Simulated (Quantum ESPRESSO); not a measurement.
# GaGe (F-43m) in Quantum ESPRESSO: notebook, part 2 of 2

Quantum ESPRESSO 7.5. The steps go on from the part before.

**3. Single point, LDA, 22.87 Å³/atom**

File pw.in:

```
&CONTROL
  calculation = 'scf'
  prefix = 'pwscf'
  outdir = './tmp'
  pseudo_dir = './pseudo'
  tprnfor = .true.
  tstress = .true.
  disk_io = 'nowf'
/
&SYSTEM
  ibrav = 0
  nat = 2
  ntyp = 2
  ecutwfc = 56
  ecutrho = 448
  nbnd = 24
  occupations = 'smearing'
  smearing = 'fd'
  degauss = 0.00367493
/
&ELECTRONS
  conv_thr = 4d-10
  electron_maxstep = 120
  mixing_beta = 0.5
/
ATOMIC_SPECIES
Ge    72.6300 ge_lda_v1.4.uspp.F.UPF
Ga    69.7230 ga_lda_v1.4.uspp.F.UPF
CELL_PARAMETERS angstrom
   0.0000000000    2.8386877276    2.8386877276
   2.8386877276    0.0000000000    2.8386877276
   2.8386877276    2.8386877276    0.0000000000
ATOMIC_POSITIONS crystal
Ge     0.0000000000    0.0000000000    0.0000000000
Ga     0.2500000000    0.2500000000    0.2500000000
K_POINTS automatic
8 8 8 0 0 0
```

Potentials or basis: GBRV 1.5 LDA.

The run is started by

```console
$ OMP_NUM_THREADS=1 mpirun -n 2 pw.x -nk 2 -in pw.in > pw.out
```

pw.out:

```text
This program is part of the open-source Quantum ESPRESSO suite
     for quantum simulation of materials; please cite
[... 6 lines left out ...]
     using ibrav=0 with symmetry is DISCOURAGED, use correct ibrav instead

     K-points division:     npool     =       2
     Subspace diagonalization in iterative solution of the eigenvalue problem:
     a serial algorithm will be used

     G-vector sticks info
     --------------------
     sticks:   dense  smooth     PW     G-vecs:    dense   smooth      PW
     Sum        1789     889    265                49493    17477    2891

     Using Slab Decomposition

     bravais-lattice index     =            0
     lattice parameter (alat)  =       7.5863  a.u.
     unit-cell volume          =     308.7304 (a.u.)^3
     number of atoms/cell      =            2
     number of atomic types    =            2
     number of electrons       =        33.00
     number of Kohn-Sham states=           24
     kinetic-energy cutoff     =      56.0000  Ry
     charge density cutoff     =     448.0000  Ry
     scf convergence threshold =      4.0E-10
     mixing beta               =       0.5000
     number of iterations used =            8  plain     mixing
     Exchange-correlation=  SLA  PZ   NOGX NOGC
                           (   1   1   0   0   0   0   0)

     celldm(1)=   7.586326  celldm(2)=   0.000000  celldm(3)=   0.000000
     celldm(4)=   0.000000  celldm(5)=   0.000000  celldm(6)=   0.000000

     crystal axes: (cart. coord. in units of alat)
               a(1) = (   0.000000   0.707107   0.707107 )
               a(2) = (   0.707107   0.000000   0.707107 )
               a(3) = (   0.707107   0.707107   0.000000 )

     reciprocal axes: (cart. coord. in units 2 pi/alat)
               b(1) = ( -0.707107  0.707107  0.707107 )
               b(2) = (  0.707107 -0.707107  0.707107 )
               b(3) = (  0.707107  0.707107 -0.707107 )

     PseudoPot. # 1 for Ge read from file:
     ge_lda_v1.4.uspp.F.UPF
     Pseudo is Ultrasoft + core correction, Zval = 14.0
     Generated by new atomic code, or converted to UPF format
     Using radial grid of  873 points,  6 beta functions with:
                l(1) =   0
                l(2) =   0
                l(3) =   1
                l(4) =   1
                l(5) =   2
                l(6) =   2
     Q(r) pseudized with  8 coefficients,  rinner =    1.400   1.400   1.400
                                                       1.400   1.400

     PseudoPot. # 2 for Ga read from file:
     ga_lda_v1.4.uspp.F.UPF
     Pseudo is Ultrasoft + core correction, Zval = 19.0
     Generated by new atomic code, or converted to UPF format
     Using radial grid of  871 points,  6 beta functions with:
                l(1) =   0
                l(2) =   0
                l(3) =   1
                l(4) =   1
                l(5) =   2
                l(6) =   2
     Q(r) pseudized with  8 coefficients,  rinner =    1.250   1.250   1.250
                                                       1.250   1.250

     atomic species   valence    mass     pseudopotential
     Ge               14.00    72.63000     Ge( 1.00)
     Ga               19.00    69.72300     Ga( 1.00)

     24 Sym. Ops. (no inversion) found

   Cartesian axes

     site n.     atom                  positions (alat units)
         1        Ge     tau(   1) = (   0.0000000   0.0000000   0.0000000  )
         2        Ga     tau(   2) = (   0.3535534   0.3535534   0.3535534  )

     number of k points=    29  Fermi-Dirac smearing, width (Ry)=  0.0037
                       cart. coord. in units 2pi/alat
        k(    1) = (   0.0000000   0.0000000   0.0000000), wk =   0.0039062
        k(    2) = (   0.0883883   0.0883883  -0.0883883), wk =   0.0312500
        k(    3) = (   0.1767767   0.1767767  -0.1767767), wk =   0.0312500
        k(    4) = (   0.2651650   0.2651650  -0.2651650), wk =   0.0312500
        k(    5) = (  -0.3535534  -0.3535534   0.3535534), wk =   0.0156250
        k(    6) = (   0.1767767   0.0000000   0.0000000), wk =   0.0234375
[... 21 lines left out ...]
        k(   28) = (  -0.7071068   0.1767767  -0.0000000), wk =   0.0468750
        k(   29) = (  -0.7071068   0.3535534   0.0000000), wk =   0.0234375

     Dense  grid:    49493 G-vectors     FFT dimensions: (  54,  54,  54)

     Smooth grid:    17477 G-vectors     FFT dimensions: (  40,  40,  40)

     Check: negative core charge=   -0.000001

     Initial potential from superposition of free atoms

     starting charge      31.9993, renormalised to      33.0000
     Starting wfcs are   21 randomized atomic wfcs +    3 random wfcs

     Self-consistent Calculation

     iteration #  1     ecut=    56.00 Ry     beta= 0.50
     Davidson diagonalization with overlap
     ethr =  1.00E-02,  avg # of iterations =  5.2

     total energy              =    -626.89721888 Ry
     estimated scf accuracy    <       2.73357995 Ry

     iteration #  2     ecut=    56.00 Ry     beta= 0.50
     Davidson diagonalization with overlap
     ethr =  8.28E-03,  avg # of iterations =  2.0

     total energy              =    -627.96013367 Ry
     estimated scf accuracy    <       0.55211032 Ry

     iteration #  3     ecut=    56.00 Ry     beta= 0.50
     Davidson diagonalization with overlap
     ethr =  1.67E-03,  avg # of iterations =  2.0
[... 29 lines left out ...]
     total energy              =    -628.03445801 Ry
     estimated scf accuracy    <       0.00000021 Ry

     iteration #  8     ecut=    56.00 Ry     beta= 0.50
     Davidson diagonalization with overlap
     ethr =  6.34E-10,  avg # of iterations =  2.7

     total energy              =    -628.03445812 Ry
     estimated scf accuracy    <       0.00000004 Ry

     iteration #  9     ecut=    56.00 Ry     beta= 0.50
     Davidson diagonalization with overlap
     ethr =  1.08E-10,  avg # of iterations =  2.0

     End of self-consistent calculation

          k = 0.0000 0.0000 0.0000 (  2133 PWs)   bands (ev):

   -86.2995 -86.2995 -86.2995 -16.7809 -16.7809 -16.7809 -16.7574 -16.7574
    -7.1597  -7.1597  -7.1597  -7.0879  -7.0879  -3.6951   9.0407   9.0407
     9.0407   9.7028  11.7095  11.7095  11.7095  15.0689  18.3122  18.3122

          k = 0.0884 0.0884-0.0884 (  2163 PWs)   bands (ev):

   -86.2995 -86.2995 -86.2995 -16.7809 -16.7804 -16.7804 -16.7573 -16.7573
    -7.1649  -7.1564  -7.1564  -7.0883  -7.0883  -3.5003   6.9266   8.7106
     8.7106  10.3878  12.1481  12.1481  12.6166  16.0812  17.2561  17.2561

          k = 0.1768 0.1768-0.1768 (  2178 PWs)   bands (ev):

   -86.2995 -86.2995 -86.2994 -16.7809 -16.7793 -16.7793 -16.7569 -16.7569
    -7.1776  -7.1493  -7.1493  -7.0884  -7.0884  -2.9365   4.5368   8.1643
     8.1643   9.9634  12.7257  12.7257  14.6729  16.5087  17.0193  17.0193
[... 91 lines left out ...]
          k =-0.0884-0.6187 0.6187 (  2181 PWs)   bands (ev):

   -86.2994 -86.2994 -86.2994 -16.7845 -16.7749 -16.7746 -16.7593 -16.7534
    -7.2158  -7.1208  -7.1175  -7.1074  -7.0812  -0.7632   1.6755   5.3460
     6.0716   9.7628  10.8364  17.0090  17.4218  19.4785  20.6808  21.1621

          k = 0.0000-0.5303 0.5303 (  2201 PWs)   bands (ev):

   -86.2994 -86.2994 -86.2994 -16.7827 -16.7762 -16.7751 -16.7584 -16.7543
    -7.2100  -7.1272  -7.1205  -7.1013  -7.0846  -0.5143   1.4609   4.5072
     6.3480  10.0426  13.0010  16.3392  16.4622  17.1018  18.5641  22.5873

          k =-0.7071 0.0000 0.0000 (  2200 PWs)   bands (ev):

   -86.2994 -86.2994 -86.2994 -16.7854 -16.7741 -16.7741 -16.7598 -16.7529
    -7.2210  -7.1141  -7.1141  -7.1127  -7.0797  -0.4278   1.2156   5.8856
     5.8856   9.5307   9.6710  18.7495  18.7495  20.0255  21.3257  21.6003

          k = 0.3536 0.1768 0.0000 (  2170 PWs)   bands (ev):

   -86.2995 -86.2995 -86.2994 -16.7820 -16.7780 -16.7777 -16.7579 -16.7555
    -7.1909  -7.1404  -7.1382  -7.0957  -7.0848  -2.4420   4.0257   6.1011
     7.4154  11.3414  12.0517  13.4198  14.6692  16.8610  18.8733  19.3099

          k =-0.2652-0.4419 0.6187 (  2185 PWs)   bands (ev):

   -86.2994 -86.2994 -86.2994 -16.7813 -16.7781 -16.7766 -16.7575 -16.7553
    -7.1981  -7.1372  -7.1322  -7.0949  -7.0854  -1.6425   2.5750   5.4139
     6.9012  11.5614  12.3958  13.7657  15.2021  17.9736  18.6782  20.1599

          k =-0.1768-0.3536 0.5303 (  2204 PWs)   bands (ev):
[... 11 lines left out ...]
          k =-0.0884-0.4419 0.6187 (  2194 PWs)   bands (ev):

   -86.2994 -86.2994 -86.2994 -16.7819 -16.7776 -16.7747 -16.7581 -16.7545
    -7.2075  -7.1301  -7.1219  -7.0991  -7.0855  -0.6552   1.6351   4.7307
     5.8477  11.2265  13.1605  14.0765  16.1513  17.8426  20.5375  21.2291

          k = 0.0000-0.3536 0.5303 (  2192 PWs)   bands (ev):

   -86.2994 -86.2994 -86.2994 -16.7805 -16.7788 -16.7753 -16.7575 -16.7551
    -7.2033  -7.1338  -7.1248  -7.0956  -7.0876  -0.9012   1.9064   4.5686
     6.2320  11.6629  13.5257  13.8429  15.8685  17.1479  18.5613  22.0937

          k =-0.7071 0.1768-0.0000 (  2196 PWs)   bands (ev):

   -86.2994 -86.2994 -86.2994 -16.7838 -16.7757 -16.7741 -16.7591 -16.7536
    -7.2149  -7.1216  -7.1187  -7.1046  -7.0825  -0.3801   1.2983   5.3409
     5.3943  10.7576  10.9137  16.5949  16.7150  19.7761  20.4584  21.6120

          k =-0.7071 0.3536 0.0000 (  2208 PWs)   bands (ev):

   -86.2994 -86.2994 -86.2994 -16.7807 -16.7789 -16.7741 -16.7581 -16.7546
    -7.2077  -7.1304  -7.1204  -7.0977  -7.0872  -0.3303   1.3906   4.9092
     5.0182  13.1671  13.3018  13.6222  13.8173  19.8160  20.4463  21.6141

     the Fermi energy is     7.2239 ev

!    total energy              =    -628.03445813 Ry
     estimated scf accuracy    <          8.2E-12 Ry
     smearing contrib. (-TS)   =      -0.00061026 Ry
     internal energy E=F+TS    =    -628.03384786 Ry

     The total energy is F=E-TS. E is the sum of the following terms:
     one-electron contribution =    -526.50287383 Ry
     hartree contribution      =     281.20485294 Ry
     xc contribution           =    -104.93867010 Ry
     ewald contribution        =    -277.79715687 Ry

     convergence has been achieved in   9 iterations

     Forces acting on atoms (cartesian axes, Ry/au):

     atom    1 type  1   force =     0.00000000   -0.00000000    0.00000000
     atom    2 type  2   force =     0.00000000    0.00000000    0.00000000

     Total force =     0.000000     Total SCF correction =     0.000000

     Computing stress (Cartesian axis) and pressure

          total   stress  (Ry/bohr**3)                   (kbar)     P=      -11.37
  -0.00007727   0.00000000   0.00000000          -11.37        0.00        0.00
   0.00000000  -0.00007727   0.00000000            0.00      -11.37        0.00
   0.00000000   0.00000000  -0.00007727            0.00        0.00      -11.37

=------------------------------------------------------------------------------=
   JOB DONE.
=------------------------------------------------------------------------------=
```

It took 19 s on 2 MPI ranks of Arm Neoverse V1, shared host; peak memory 0.3 GiB.

What came out:

```yaml
Free_energy: -8544.8441 eV
Pressure: -1.1 GPa
Band_gap_on_the_k_mesh: none (metal or under the smearing width)
```

**4. Single point, LDA, 23.36 Å³/atom**

pw.in, as its differences from that of step 3:

```diff
@@ -29,5 +29,5 @@
 CELL_PARAMETERS angstrom
-   0.0000000000    2.8386877276    2.8386877276
-   2.8386877276    0.0000000000    2.8386877276
-   2.8386877276    2.8386877276    0.0000000000
+   0.0000000000    2.8586791449    2.8586791449
+   2.8586791449    0.0000000000    2.8586791449
+   2.8586791449    2.8586791449    0.0000000000
 ATOMIC_POSITIONS crystal
```

The run is started by

```console
$ OMP_NUM_THREADS=1 mpirun -n 2 pw.x -nk 2 -in pw.in > pw.out
```

Wall time 19 s (2 MPI ranks of Arm Neoverse V1, shared host); peak memory 0.3 GiB.

It converged, with:

```
Free energy            : -8544.8340 eV
Pressure               : -2.2 GPa
Band gap on the k mesh : none (metal or under the smearing width)
```

**5. Single point, LDA, 23.85 Å³/atom**

pw.in, as its differences from that of step 4:

```diff
@@ -29,5 +29,5 @@
 CELL_PARAMETERS angstrom
-   0.0000000000    2.8586791449    2.8586791449
-   2.8586791449    0.0000000000    2.8586791449
-   2.8586791449    2.8586791449    0.0000000000
+   0.0000000000    2.8783947965    2.8783947965
+   2.8783947965    0.0000000000    2.8783947965
+   2.8783947965    2.8783947965    0.0000000000
 ATOMIC_POSITIONS crystal
```

The run is started by

```console
$ OMP_NUM_THREADS=1 mpirun -n 2 pw.x -nk 2 -in pw.in > pw.out
```

Run time: 20 s. Hardware: 2 MPI ranks of Arm Neoverse V1, shared host; peak memory 0.32 GiB.

Results (log left out):

| Quantity | Value |
| --- | --- |
| Free energy | -8544.8175 eV |
| Pressure | -3.2 GPa |
| Band gap on the k mesh | none (metal or under the smearing width) |

**6. Single point, LDA, 24.33 Å³/atom**

pw.in, as its differences from that of step 5:

```diff
@@ -29,5 +29,5 @@
 CELL_PARAMETERS angstrom
-   0.0000000000    2.8783947965    2.8783947965
-   2.8783947965    0.0000000000    2.8783947965
-   2.8783947965    2.8783947965    0.0000000000
+   0.0000000000    2.8978440000    2.8978440000
+   2.8978440000    0.0000000000    2.8978440000
+   2.8978440000    2.8978440000    0.0000000000
 ATOMIC_POSITIONS crystal
```

Potentials or basis: GBRV 1.5 LDA.

The run is started by

```console
$ OMP_NUM_THREADS=1 mpirun -n 2 pw.x -nk 2 -in pw.in > pw.out
```

Run time: 22 s. Hardware: 2 MPI ranks of Arm Neoverse V1, shared host; peak memory 0.32 GiB.

The run converged. Its results:

* Free energy: -8544.7954 eV
* Pressure: -4.1 GPa
* Band gap on the k mesh: none (metal or under the smearing width)

**7. Single point, LDA, 24.82 Å³/atom**

pw.in, as its differences from that of step 6:

```diff
@@ -29,5 +29,5 @@
 CELL_PARAMETERS angstrom
-   0.0000000000    2.8978440000    2.8978440000
-   2.8978440000    0.0000000000    2.8978440000
-   2.8978440000    2.8978440000    0.0000000000
+   0.0000000000    2.9170355792    2.9170355792
+   2.9170355792    0.0000000000    2.9170355792
+   2.9170355792    2.9170355792    0.0000000000
 ATOMIC_POSITIONS crystal
```

The run is started by

```console
$ OMP_NUM_THREADS=1 mpirun -n 2 pw.x -nk 2 -in pw.in > pw.out
```

Run time: 22 s. Hardware: 2 MPI ranks of Arm Neoverse V1, shared host; peak memory 0.32 GiB.

Results (log left out):

```yaml
Free_energy: -8544.7683 eV
Pressure: -4.9 GPa
Band_gap_on_the_k_mesh: none (metal or under the smearing width)
```

**8. Single point, LDA, 25.31 Å³/atom**

pw.in, as its differences from that of step 7:

```diff
@@ -29,5 +29,5 @@
 CELL_PARAMETERS angstrom
-   0.0000000000    2.9170355792    2.9170355792
-   2.9170355792    0.0000000000    2.9170355792
-   2.9170355792    2.9170355792    0.0000000000
+   0.0000000000    2.9359778994    2.9359778994
+   2.9359778994    0.0000000000    2.9359778994
+   2.9359778994    2.9359778994    0.0000000000
 ATOMIC_POSITIONS crystal
```

The run is started by

```console
$ OMP_NUM_THREADS=1 mpirun -n 2 pw.x -nk 2 -in pw.in > pw.out
```

Wall time 22 s (2 MPI ranks of Arm Neoverse V1, shared host); peak memory 0.34 GiB.

The run converged. Its results:

```
Free energy            : -8544.7368 eV
Pressure               : -5.6 GPa
Band gap on the k mesh : none (metal or under the smearing width)
```

**9. Single point, LDA, 25.79 Å³/atom**

pw.in, as its differences from that of step 8:

```diff
@@ -29,5 +29,5 @@
 CELL_PARAMETERS angstrom
-   0.0000000000    2.9359778994    2.9359778994
-   2.9359778994    0.0000000000    2.9359778994
-   2.9359778994    2.9359778994    0.0000000000
+   0.0000000000    2.9546788998    2.9546788998
+   2.9546788998    0.0000000000    2.9546788998
+   2.9546788998    2.9546788998    0.0000000000
 ATOMIC_POSITIONS crystal
```

Potentials or basis: GBRV 1.5 LDA.

The run is started by

```console
$ OMP_NUM_THREADS=1 mpirun -n 2 pw.x -nk 2 -in pw.in > pw.out
```

Wall time 22 s (2 MPI ranks of Arm Neoverse V1, shared host); peak memory 0.34 GiB.

The run converged. Its results:

* Free energy: -8544.7014 eV
* Pressure: -6.2 GPa
* Band gap on the k mesh: none (metal or under the smearing width)

**10. Equation of state, LDA**

Potentials or basis: GBRV 1.5 LDA.

This step only gathers the single runs of the series.

Results:

* Equilibrium volume: 22.45 Å³/atom (rough: see the caveat)
* Bulk modulus: 61 GPa (rough)

Energy against volume, from the lowest point:
```csv
volume (Å³/atom),energy (meV/atom)
22.875,0.00
23.361,5.06
23.848,13.31
24.335,24.37
24.821,37.93
25.308,53.68
25.795,71.34
```

Caveat: the minimum lies near or beyond the end of the volumes run.
